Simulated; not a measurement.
# C₃H₁₀GaN: one molecule under many settings, part 2 of 2

Gaussian basis; the settings change from run to run. The steps go on from the part before.

**9. r2SCAN0/ANO-RCC-VTZP**

Set apart from the defaults: atoms shaken by 0.08 Å, D3(BJ) with three-body dispersion.

in.yaml reads:

```yaml
crystal:
  periodic: [false, false, false]
  atoms:
    - {symbol: C, position_ang: [0.318728, 1.434583, -1.330390]}
    - {symbol: C, position_ang: [-0.067120, 0.041482, -1.063454]}
    - {symbol: N, position_ang: [-0.095227, -0.297034, 0.375633]}
    - {symbol: C, position_ang: [-0.421498, -1.661466, 0.607806]}
    - {symbol: Ga, position_ang: [0.396801, 0.819391, 1.700237]}
    - {symbol: H, position_ang: [1.414173, 1.518137, -0.993168]}
    - {symbol: H, position_ang: [-0.319737, 2.256675, -0.794493]}
    - {symbol: H, position_ang: [0.482101, 1.392111, -2.481619]}
    - {symbol: H, position_ang: [0.580274, -0.931189, -1.546311]}
    - {symbol: H, position_ang: [-1.193749, -0.316561, -1.308718]}
    - {symbol: H, position_ang: [-0.743747, -1.913901, 1.775891]}
    - {symbol: H, position_ang: [-1.623839, -1.816215, 0.253627]}
    - {symbol: H, position_ang: [-0.018404, -2.351720, -0.048830]}
    - {symbol: H, position_ang: [0.751071, 2.161022, 1.481898]}
    - {symbol: H, position_ang: [0.163895, -0.029316, 3.312112]}
basis:
  gaussian: {orbitals: ANO-RCC-VTZP}
hamiltonian: {xc: {name: r2SCAN0}, dispersion: d3bjatm}
output: {forces: true}
```

On the command line:

```sh
$ dft run in.yaml --threads 4 --pin off --events-out ev --progress --plain --max-ram 11315MiB
```

The program printed (excerpt; [...] marks lines left out):

```text
Functional definition: r2SCAN0
  name "r2SCAN0"
  cite "Bursch, Neugebauer, Ehlert & Grimme, J. Chem. Phys. 156, 134105 (2022) doi:10.1063/5.0086040"
  cite "Furness, Kaplan, Ning, Perdew & Sun, J. Phys. Chem. Lett. 11, 8208 (2020) doi:10.1021/acs.jpclett.0c02405"
  cite "Furness, Kaplan, Ning, Perdew & Sun, J. Phys. Chem. Lett. 11, 9248 (2020) doi:10.1021/acs.jpclett.0c03077"
  parent r2scan
[...]
2026 factors; their error is unknown
[...]
mean field -57655.88622836 eV, -2118.8147383288 hartree, gradient 7.3e-5 eV, S^2 0.000000; 0 other end points of the search recorded, 0 dependent functions left out
[...]
reference -57655.88625065 eV, -2118.8147391481 hartree; 33, 33 occupied and 270, 270 virtual orbitals, 2026 factors
Total energy: -57655.99104204 eV, -2118.8185901605 hartree
Relativity: scalar
[...]
Atom 5 at     1.414173     1.518137    -0.993168 Å, force    -1.652271     0.260129    -0.146217 eV/Å
Atom 6 at    -0.319737     2.256675    -0.794493 Å, force     1.138570    -1.695872    -1.672638 eV/Å
Atom 7 at     0.482101     1.392111    -2.481619 Å, force    -0.948234     1.265167     1.871556 eV/Å
Atom 8 at     0.580274    -0.931189    -1.546311 Å, force    -1.258345     3.255343     0.611312 eV/Å
Atom 9 at    -1.193749    -0.316561    -1.308718 Å, force     2.311714     1.386920    -0.455754 eV/Å
Atom 10 at    -0.743747    -1.913901     1.775891 Å, force     2.142049     0.434172    -3.113812 eV/Å
Atom 11 at    -1.623839    -1.816215     0.253627 Å, force     2.474681     0.467473     0.372044 eV/Å
Atom 12 at    -0.018404    -2.351720    -0.048830 Å, force     1.747430    -1.579593    -0.498287 eV/Å
Atom 13 at     0.751071     2.161022     1.481898 Å, force     0.692241     2.444163    -0.269471 eV/Å
Atom 14 at     0.163895    -0.029316     3.312112 Å, force     0.384525     1.190796    -2.105586 eV/Å
Dipole moment:     0.078251     0.105214    -0.316857 e Å
```

Wall time 12 s (4 threads of Intel Xeon 6975P-C, shared host); peak memory 1.6 GiB.

Largest force 7.608 eV/Å, dipole 1.65 D.

**10. B3LYP5/aug-cc-pVTZ**

Options: charge +1, multiplicity 2.

in.yaml reads:

```yaml
crystal:
  periodic: [false, false, false]
  atoms:
    - {symbol: C, position_ang: [0.390510, 1.318253, -1.372083]}
    - {symbol: C, position_ang: [-0.079007, -0.073005, -1.014769]}
    - {symbol: N, position_ang: [-0.103896, -0.355803, 0.400949]}
    - {symbol: C, position_ang: [-0.563135, -1.697872, 0.666084]}
    - {symbol: Ga, position_ang: [0.358892, 0.748238, 1.778939]}
    - {symbol: H, position_ang: [1.409783, 1.499989, -1.022358]}
    - {symbol: H, position_ang: [-0.254825, 2.084052, -0.934639]}
    - {symbol: H, position_ang: [0.378662, 1.447086, -2.456313]}
    - {symbol: H, position_ang: [0.565647, -0.811143, -1.519269]}
    - {symbol: H, position_ang: [-1.086804, -0.230954, -1.432284]}
    - {symbol: H, position_ang: [-0.576477, -1.898698, 1.738884]}
    - {symbol: H, position_ang: [-1.579915, -1.859537, 0.279411]}
    - {symbol: H, position_ang: [0.085924, -2.447281, 0.190081]}
    - {symbol: H, position_ang: [0.857239, 2.200089, 1.515087]}
    - {symbol: H, position_ang: [0.197422, 0.076585, 3.182299]}
basis:
  gaussian: {orbitals: aug-cc-pVTZ}
total_charge: 1
magnetization: {spin_polarized: true, initial_magnetization: 1}
hamiltonian: {xc: {name: B3LYP5}}
output: {forces: true}
```

Launched as before.

The program printed (excerpt; [...] marks lines left out):

```text
Functional definition: B3LYP5
  name "B3LYP5"
  cite "Stephens, Devlin, Chabalowski & Frisch, J. Phys. Chem. 98, 11623 (1994) doi:10.1021/j100096a001"
  cite "Becke, Phys. Rev. A 38, 3098 (1988) doi:10.1103/PhysRevA.38.3098"
  cite "Lee, Yang & Parr, Phys. Rev. B 37, 785 (1988) doi:10.1103/PhysRevB.37.785"
  cite "Vosko, Wilk & Nusair, Can. J. Phys. 58, 1200 (1980) doi:10.1139/p80-159"
[...]
1915 factors; their error is unknown
[...]
mean field -57131.59131406 eV, -2099.5472556082 hartree, gradient 7.4e-5 eV, S^2 0.754829; 0 other end points of the search recorded, 0 dependent functions left out
[...]
reference -57131.59162488 eV, -2099.5472670306 hartree; 33, 32 occupied and 440, 441 virtual orbitals, 1915 factors
Total energy: -57131.59162488 eV, -2099.5472670306 hartree
Atom 0 at     0.390510     1.318253    -1.372083 Å, force     0.149282     0.416923     0.036515 eV/Å
[...]
Atom 5 at     1.409783     1.499989    -1.022358 Å, force    -0.056600     0.002466    -0.118965 eV/Å
Atom 6 at    -0.254825     2.084052    -0.934639 Å, force     0.034444    -0.028948    -0.123939 eV/Å
Atom 7 at     0.378662     1.447086    -2.456313 Å, force    -0.011308    -0.048009     0.113565 eV/Å
Atom 8 at     0.565647    -0.811143    -1.519269 Å, force    -0.159824    -0.162690     0.222841 eV/Å
Atom 9 at    -1.086804    -0.230954    -1.432284 Å, force     0.044258    -0.234789     0.211404 eV/Å
Atom 10 at    -0.576477    -1.898698     1.738884 Å, force     0.009519     0.045301    -0.117190 eV/Å
Atom 11 at    -1.579915    -1.859537     0.279411 Å, force     0.149765     0.137223    -0.125815 eV/Å
Atom 12 at     0.085924    -2.447281     0.190081 Å, force    -0.042204     0.204913    -0.115901 eV/Å
Atom 13 at     0.857239     2.200089     1.515087 Å, force    -0.112677    -0.288538    -0.192005 eV/Å
Atom 14 at     0.197422     0.076585     3.182299 Å, force    -0.059372    -0.114132    -0.344575 eV/Å
Dipole moment:    -0.216534    -0.541098    -0.482788 e Å
```

Wall time 17 s (4 threads of Intel Xeon 6975P-C, shared host); peak memory 3.1 GiB.

Largest force 3.833 eV/Å, ⟨S²⟩ 0.755.

**11. All runs side by side**

| level | charge | multiplicity | geometry | functions | energy (eV) | time |
| --- | --- | --- | --- | --- | --- | --- |
| PBE-QIDH/aug-cc-pVDZ | 0 | 1 | relaxed | 218 | -57116.881 | 11 s |
| r2SCAN0/aug-cc-pVTZ | 0 | 1 | relaxed | 473 | -57140.586 | 9.5 s |
| PBE0-DH/def2-mTZVP | 1 | 2 | shaken | 142 | -57116.789 | 9 s |
| B3LYP5/STO-3G | 0 | 1 | relaxed | 48 | -56461.948 | 0.85 s |
| HSE06/def2-TZVPP | 0 | 1 | relaxed | 312 | -57131.030 | 2.1 s |
| PBEsol/def2-TZVPP | 1 | 2 | relaxed | 312 | -57061.731 | 4.2 s |
| wB97X-V/6-31G | 0 | 1 | relaxed | 85 | -57125.444 | 10 s |
| r2SCAN0/ANO-RCC-VTZP | 0 | 1 | shaken | 303 | -57655.991 | 12 s |
| B3LYP5/aug-cc-pVTZ | 1 | 2 | relaxed | 473 | -57131.592 | 17 s |

**12. Outcome**

The summary covers parts 1 to 2.

| quantity | value |
| --- | --- |
| runs | 9 |
| quickest | B3LYP5/STO-3G, 0.85 s |
| slowest | B3LYP5/aug-cc-pVTZ, 17 s |
| spread of total energies, same state and geometry | 678.6 eV |
| dipole, same state and geometry | 0.86 to 2.24 D |

What this shows: B3LYP5/aug-cc-pVTZ took 20 times as long as B3LYP5/STO-3G. The jobs differ in tasks and options as well as level. The totals spread over 679 eV; they can't be compared across methods or bases. At the PBE0-D4/def2-TZVP geometry and in the same state, the sound runs without point charges leave forces up to 9.03 eV/Å (B3LYP5/STO-3G). At that geometry and state the dipole changes by 159 % between the lowest and highest value.
